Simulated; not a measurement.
**ZrAl(001) (Cmcm bulk, slab 11 Å thick): simulated STM**

The task: relax ZrAl(001) (Cmcm bulk, slab 11 Å thick) and compute the vacuum tail of its states by energy, as an STM tip samples it.

Method: DFT PBE, scalar-relativistic, plane waves, PAW.

## (1) The structure to begin with

It takes space group C2/m (No. 12, monoclinic). Conventional cell: a = 10.896 Å, b = 3.379 Å, c = 28.658 Å, α = 90.00°, β = 90.00°, γ = 90.00°. Zr (site symmetry m) is surrounded by 5 Al at 2.88 to 3.03 Å. Al (site symmetry m) has 1 Al at 2.64 Å and 5 Zr at 2.88 to 3.03 Å as nearest neighbours. Zr (site symmetry m) has 7 Al at 2.88 to 3.03 Å as nearest neighbours. Around Al (site symmetry m) lie 2 Al at 2.64 Å and 7 Zr at 2.88 to 3.03 Å.

As a file:

```
CELL_PARAMETERS angstrom
3.37868 0.00000 0.00000
-1.68934 5.44784 0.00000
0.00000 0.00000 28.65776
ATOMIC_POSITIONS crystal
Zr 0.15932 0.31864 0.31405
Al 0.42872 0.85745 0.31405
Zr 0.84068 0.68136 0.38843
Al 0.57128 0.14255 0.38843
Zr 0.15932 0.31864 0.46281
Al 0.42872 0.85745 0.46281
Zr 0.84068 0.68136 0.53719
Al 0.57128 0.14255 0.53719
Zr 0.15932 0.31864 0.61157
Al 0.42872 0.85745 0.61157
Zr 0.84068 0.68136 0.68595
Al 0.57128 0.14255 0.68595
```

Slab cut from the bulk at the bulk's listed lattice constants, lower half held.

## (2) Relaxing the atoms

The input, input.yaml:

```yaml
crystal:
  lattice:
    - [3.37867823, 0.0, 0.0]
    - [-1.68933911, 5.44783549, 0.0]
    - [0.0, 0.0, 28.6577638508]
  atoms:
    - { symbol: Zr, position: [0.15932134, 0.31864268, 0.3140510211] }
    - { symbol: Al, position: [0.42872252, 0.85744504, 0.3140510211] }
    - { symbol: Zr, position: [0.84067866, 0.68135732, 0.3884306107] }
    - { symbol: Al, position: [0.57127748, 0.14255496, 0.3884306107] }
    - { symbol: Zr, position: [0.15932134, 0.31864268, 0.4628102002] }
    - { symbol: Al, position: [0.42872252, 0.85744504, 0.4628102002] }
    - { symbol: Zr, position: [0.84067866, 0.68135732, 0.5371897998] }
    - { symbol: Al, position: [0.57127748, 0.14255496, 0.5371897998] }
    - { symbol: Zr, position: [0.15932134, 0.31864268, 0.6115693893] }
    - { symbol: Al, position: [0.42872252, 0.85744504, 0.6115693893] }
    - { symbol: Zr, position: [0.84067866, 0.68135732, 0.6859489789] }
    - { symbol: Al, position: [0.57127748, 0.14255496, 0.6859489789] }
basis:
  ecutwfc: 420.0
  fft_grid_basis: typed
kpoints:
  mp_grid: { grid: [8, 5, 1] }
hamiltonian:
  xc: pbe
  pseudopotentials: { kind: paw }
scf:
  occupations: { method: gaussian, width: 0.1 }
output:
  forces: true
  eigenvalues: true
efield:
  axis: 3
  dipole_correction: true
  ramp_width: 0.04
relax:
  adjacent_minimum: "off"
  f_tol: 0.04
  max_steps: 40
  constraints: [{ sites: [0, 1, 2, 3, 4, 5] }]
```

Started as:

```
$ dft run input.yaml --threads 1 --pin off --max-ram 2211MiB --backend cpu --events-out ev --progress --plain --runs-dir out
```

Log:

```text
Warning: crystal.symmetry: narrowed to the stabiliser of the k-point mesh — unitary ops 2 → 1; excluded 1 operation that carries a point of the 8×5×1 mesh (shift [0, 0, 0]) off the mesh (the run samples exactly the mesh kpoints.mp_grid names, as under crystal.symmetry.detect: false, and its converged state has the mesh's symmetry, not the crystal's; ε∞, the Born charges and the force constants of a linear response (`dielectric:` by the response, `phonons.method: dfpt`) are averaged over those of the crystal's operations that the state keeps within a tolerance, where `mesh_tensors`, `unaveraged_element` or `gamma_mean_max_change_ev_ang2` stands beside them; a row that `dielectric.field_direction` solves alone is averaged likewise, with nothing beside; a Γ-centred mesh of equal divisions is mapped onto itself by every operation and keeps the whole group, as does a half-shifted one under kpoints.further_shifts: images)
Warning: RAYON_NUM_THREADS=1 ignored (pool sized by the plan → 1); use --threads N
Engine: dft, aarch64-unknown-linux-gnu
Pseudopotentials: kind: paw
Pseudopotential: Zr, paw, valence charge 12, recommended cutoff 420 eV (normal), Zr.paw
Pseudopotential: Al, paw, valence charge 3, recommended cutoff 420 eV (normal), Al.paw
Functional definition: PBE
  parameter kappa = 0.804
  parameter beta = 0.06672455060314922
  exchange = pbe_x(kappa = kappa, mu = beta*pi^2/3)
  correlation = pbe_c(beta = beta)
Crystal: 12 atoms, lattice volume = 527.489 Å³
Basis set: ecut = 420 eV, 10389 PW (Γ), exchange–correlation on 48×80×384 points (8 copies of the dense FFT grid, shifted against one another)
Bands: 57, of which v1, the nominal top of the filled ones, is band 45 counted from 1 (44 counted from 0)
Symmetry: 1 space group operations
k-points: 21 of 40 (time reversal used)
Non-local potential: Zr, projectors of the file, l = 0: 3, l = 1: 2, l = 2: 2, l = 3: 2
Non-local potential: Al, projectors of the file, l = 0: 2, l = 1: 2, l = 2: 1
PAW form: soft (Blöchl's): semilocal exchange-correlation on the pseudo side does not see the compensation charge
PAW one-centre angular grid: Zr, 590 points (default); XC on 64 Gauss nodes
PAW one-centre angular grid: Al, 110 points (default); XC on 64 Gauss nodes
Initial density: superposition of atomic densities (neutral atoms: chi_scale 0, normalization atom), corrected by the library's trained network
Initial wavefunctions: pseudopotential atomic-orbital guess
Functional: x = pbe(κ = 0.804, μ = 0.2195149727645171), c = pbe(β = 0.06672455060314922)
SCF iter   1: F=—  HF=-28329.713376 eV  |F-HF|=—  |Δ(HF+E_count)|=         —  Δρ=5.86e-3  dr2=5.52e0  ethr=1.77e-3  p=0.000 e·Å  D=6.38e-14 V/Å  ΔV_dip=-0.00 eV  dr2_dipole=2.10e-8  V_vac-E_F(+/−)=4.15/4.15 eV  ⟨swp⟩=8.7  Hψ=5844  notcnv=0
efield: sawtooth ramp at fractional position 0.9800 (placed from the atoms, in the widest stretch of the axis that holds none; the zero of the levels goes with the place), width 0.0400; the density the first Hamiltonian is built on has a dipole p = 0.000 e·Å; the dipole correction subtracts the counter field D = 6.38e-14 V/Å, which shifts the + side's vacuum level by -0.00 eV against the − side's; the planar-averaged density in the ramp window peaks in size at 4.4e-7 e/Å³
preconditioner: auto → LDOS  [metal: Δε(μ)=0.020 eV  Ē_g=3.744 eV  σ=0.100 eV  W_gap=0.11  n_scr=68 (ndim 8)  ℏωp=10.5 eV  f_vac=0.475  D(μ)=9.62/eV (n_scr^D=42)  β→1.0]
SCF iter   2: F=—  HF=-28329.556056 eV  |F-HF|=—  |Δ(HF+E_count)|=   1.57e-1  Δρ=2.00e-3  dr2=1.18e-1  ethr=1.77e-3  p=-0.000 e·Å  D=-3.33e-6 V/Å  ΔV_dip=0.00 eV  dr2_dipole=1.15e-7  V_vac-E_F(+/−)=3.76/3.76 eV  ⟨swp⟩=1.4  Hψ=1401  notcnv=0  defer=29
SCF iter   3: F=—  HF=-28329.553879 eV  |F-HF|=—  |Δ(HF+E_count)|=   2.18e-3  Δρ=4.91e-4  dr2=7.60e-3  ethr=1.31e-4  p=0.000 e·Å  D=1.95e-6 V/Å  ΔV_dip=-0.00 eV  dr2_dipole=4.06e-9  V_vac-E_F(+/−)=3.73/3.73 eV  ⟨swp⟩=2.0  Hψ=1208  notcnv=0  defer=74
SCF iter   4: F=—  HF=-28329.554850 eV  |F-HF|=—  |Δ(HF+E_count)|=   9.71e-4  Δρ=1.51e-4  dr2=3.33e-4  ethr=8.44e-6  p=0.000 e·Å  D=1.01e-6 V/Å  ΔV_dip=-0.00 eV  dr2_dipole=1.69e-11  V_vac-E_F(+/−)=3.70/3.70 eV  ⟨swp⟩=2.0  Hψ=1408  notcnv=0  defer=63
SCF iter   5: F=—  HF=-28329.554926 eV  |F-HF|=—  |Δ(HF+E_count)|=   7.59e-5  Δρ=6.87e-5  dr2=5.61e-5  ethr=3.70e-7  p=0.000 e·Å  D=4.23e-7 V/Å  ΔV_dip=-0.00 eV  dr2_dipole=1.18e-11  V_vac-E_F(+/−)=3.70/3.70 eV  ⟨swp⟩=2.2  Hψ=1946  notcnv=0  defer=63
SCF iter   6: F=-28329.554931 eV  HF=-28329.554933 eV  |F-HF|=2.61e-6  |Δ(HF+E_count)|=   7.41e-6  Δρ=2.52e-5  dr2=7.03e-6  ethr=4.44e-8  p=0.000 e·Å  D=2.14e-7 V/Å  ΔV_dip=-0.00 eV  dr2_dipole=1.12e-12  V_vac-E_F(+/−)=3.69/3.69 eV  ⟨swp⟩=15.4  Hψ=6225  notcnv=0
SCF 1 converged in 6 iterations: F = -28329.554931 eV  dr2 = 7.03e-6
relax step   1: F+E_penalty+E_count = -28329.55493068 eV  Δ(F+E_penalty+E_count) = +0.000e0 eV  max|allowed force component| = 7.295e-1 eV/Å  Δτ_max = 0.0000 Å  (6 SCF iters, dr2 threshold 4.00e-5 eV, accepted)
[... 13 lines left out ...]
relax step   2: F+E_penalty+E_count = -28329.64144130 eV  Δ(F+E_penalty+E_count) = -8.651e-2 eV  max|allowed force component| = 5.414e-1 eV/Å  Δτ_max = 0.1949 Å  (6 SCF iters, dr2 threshold 3.33e-5 eV, accepted)
[... 9 lines left out ...]
relax step   3: F+E_penalty+E_count = -28329.67675044 eV  Δ(F+E_penalty+E_count) = -3.531e-2 eV  max|allowed force component| = 6.917e-2 eV/Å  Δτ_max = 0.0833 Å  (6 SCF iters, dr2 threshold 1.83e-5 eV, accepted)
[... 9 lines left out ...]
relax step   4: F+E_penalty+E_count = -28329.67784709 eV  Δ(F+E_penalty+E_count) = -1.097e-3 eV  max|allowed force component| = 1.744e-2 eV/Å  Δτ_max = 0.0155 Å  (6 SCF iters, accepted)
SCF converged after 6 iterations
Free energy (F): -28329.677847 eV
Harris-Foulkes:  -28329.677847 eV  (|F-HF|=1.57e-9)
Internal energy: -28329.622459 eV  (E = F + TS)
E sigma→0 (E₀):  -28329.650153 eV
Entropy (-TS):   -0.055389 eV (-4.616 meV/atom)
Fermi energy:    3.027508 eV
Dipole field:    D = -0.004393 V/Å  (p = -0.012807 e·Å, saw-weighted, corrected)
Work function:   Φ+ = 3.8159 eV   Φ− = 3.6900 eV
Levels:          The Fermi level and band energies are counted from a zero that moves with the ramp; work functions are not
--- Per-component energies (eV) ---
  E_band       = -1383.299914
  E_kinetic    = 2122.294030
  E_local      = -63821.865551  (includes V_loc(G=0)·N_el)
  E_nonlocal   = 544.788123
  E_hartree    = 30794.022133
  E_xc         = -1202.574007
  E_vxc        = -1311.305438  (∫ρ·V_xc dr)
  E_paw        = -20529.406374  (= ΣΔE_a)
  E_vpaw       = -505.251145  (= ΣTr[D̂ρ^β])
  E_aug_tail   = 0.000134  (compensation charges beyond the density's cutoff)
  E_efield     = 0.000028  (sawtooth field / dipole correction)
  E_vefield    = -0.000351  (∫n·V_field dr)
  E_ewald      = 23763.119025
  E_smearing   = -0.055389  (= −TS)
  E_closure    = 0.000000  (closes the sum)
  Σ components = -28329.677847   (vs F -28329.677847, Δ=0.00e0)
--- Forces (eV/Å), atoms counted from 1 ---
  atom   1  Zr     0.00530563    -0.33283117     0.73560322
  atom   2  Al    -0.00892743     0.49575703    -0.56362083
  atom   3  Zr     0.00965531    -0.36477419    -0.09463252
  atom   4  Al    -0.00674719     0.08537076    -0.13048458
  atom   5  Zr     0.00539329     0.14883651     0.00770983
  atom   6  Al    -0.00450257    -0.03102943     0.04430181
  atom   7  Zr    -0.00007106    -0.00047131     0.00324215
  atom   8  Al     0.00022444    -0.00624681     0.00431413
  atom   9  Zr     0.00077373     0.00209762     0.00343911
  atom  10  Al    -0.00110341     0.01744024    -0.01530704
  atom  11  Zr     0.00194734    -0.00220235     0.00283891
  atom  12  Al    -0.00195452    -0.01203383     0.00258137
  max |Σ_I F_I| component: 8.69e-5 eV/Å
--- Band table (eV; the first three rows and the last of 21) ---
  k-point 0: bands = ["-46.2121", "-46.0409", "-45.5890", "-45.5867", "-45.5321", "-45.5025", "-24.4075", "-24.2427", "-24.1859", "-24.0738", "-23.9746", "-23.8385", "-23.7630", "-23.7530", "-23.7152", "-23.6575", "-23.6100", "-23.5296", "-23.5186", "-23.4820", "-23.4205", "-23.4135", "-23.3571", "-23.3079", "-5.0672", "-4.5075", "-3.5911", "-2.5439", "-1.6555", "-1.4552", "0.3297", "0.6123", "0.8560", "0.9859", "1.1733", "1.2252", "1.6091", "1.9100", "2.0241", "2.2367", "2.6815", "2.8087", "3.0185", "3.5134", "3.6555", "3.6950", "3.7953", "3.9750", "3.9895", "4.1037", "4.2164", "4.5377", "4.7801", "4.7862", "4.9110", "5.1345", "5.2468"]
[... 3 lines left out ...]
--- Relaxed structure (4 steps of the walk, 4 accepted, 0 SCFs on fresh bases) ---
  F+E_penalty+E_count = -28329.67784709 eV   max|allowed force component| = 1.744e-2 eV/Å
  atoms:
    - { symbol: Zr, position: [0.15932134, 0.31864268, 0.3140510211] }
    - { symbol: Al, position: [0.42872252, 0.85744504, 0.3140510211] }
    - { symbol: Zr, position: [0.84067866, 0.68135732, 0.38843061069999996] }
    - { symbol: Al, position: [0.57127748, 0.14255496000000004, 0.38843061069999996] }
    - { symbol: Zr, position: [0.15932134, 0.31864268, 0.4628102002] }
    - { symbol: Al, position: [0.42872252, 0.85744504, 0.4628102002] }
    - { symbol: Zr, position: [0.8386933063091462, 0.6781047612692769, 0.5376122608151273] }
    - { symbol: Al, position: [0.5721513407599585, 0.14415364015112406, 0.5379435337315578] }
    - { symbol: Zr, position: [0.15960823580683708, 0.319208995835654, 0.6141834969792939] }
    - { symbol: Al, position: [0.42985169894252556, 0.8595749113174196, 0.6113065228275758] }
    - { symbol: Zr, position: [0.8359099588594935, 0.6716180372115287, 0.681350125407494] }
    - { symbol: Al, position: [0.5584258171925975, 0.11748807488058557, 0.6906294854147953] }
```

Wall time 8.7 min (1 thread of Arm Neoverse N1, shared host); peak memory 0.84 GiB.

Relaxation path:

| step | energy from step 1 (eV/cell) | largest force component (eV/Å) |
| --- | --- | --- |
| 1 | 0.0000 | 0.7295 |
| 2 | -0.0865 | 0.5414 |
| 3 | -0.1218 | 0.0692 |
| 4 | -0.1229 | 0.0174 |

Step 1 is the start.

The cell repeats along c, and a dipole correction in the vacuum removes the field between the copies.

Atoms 1, 2, 3, 4, 5, 6 (counted from 1; the input counts from 0) are held at their places.

This gives work function 3.82 eV (top face), 3.69 eV (bottom face); dipole along +c -0.013 e·Å per cell.

(Part 1 of 2 ends here.)
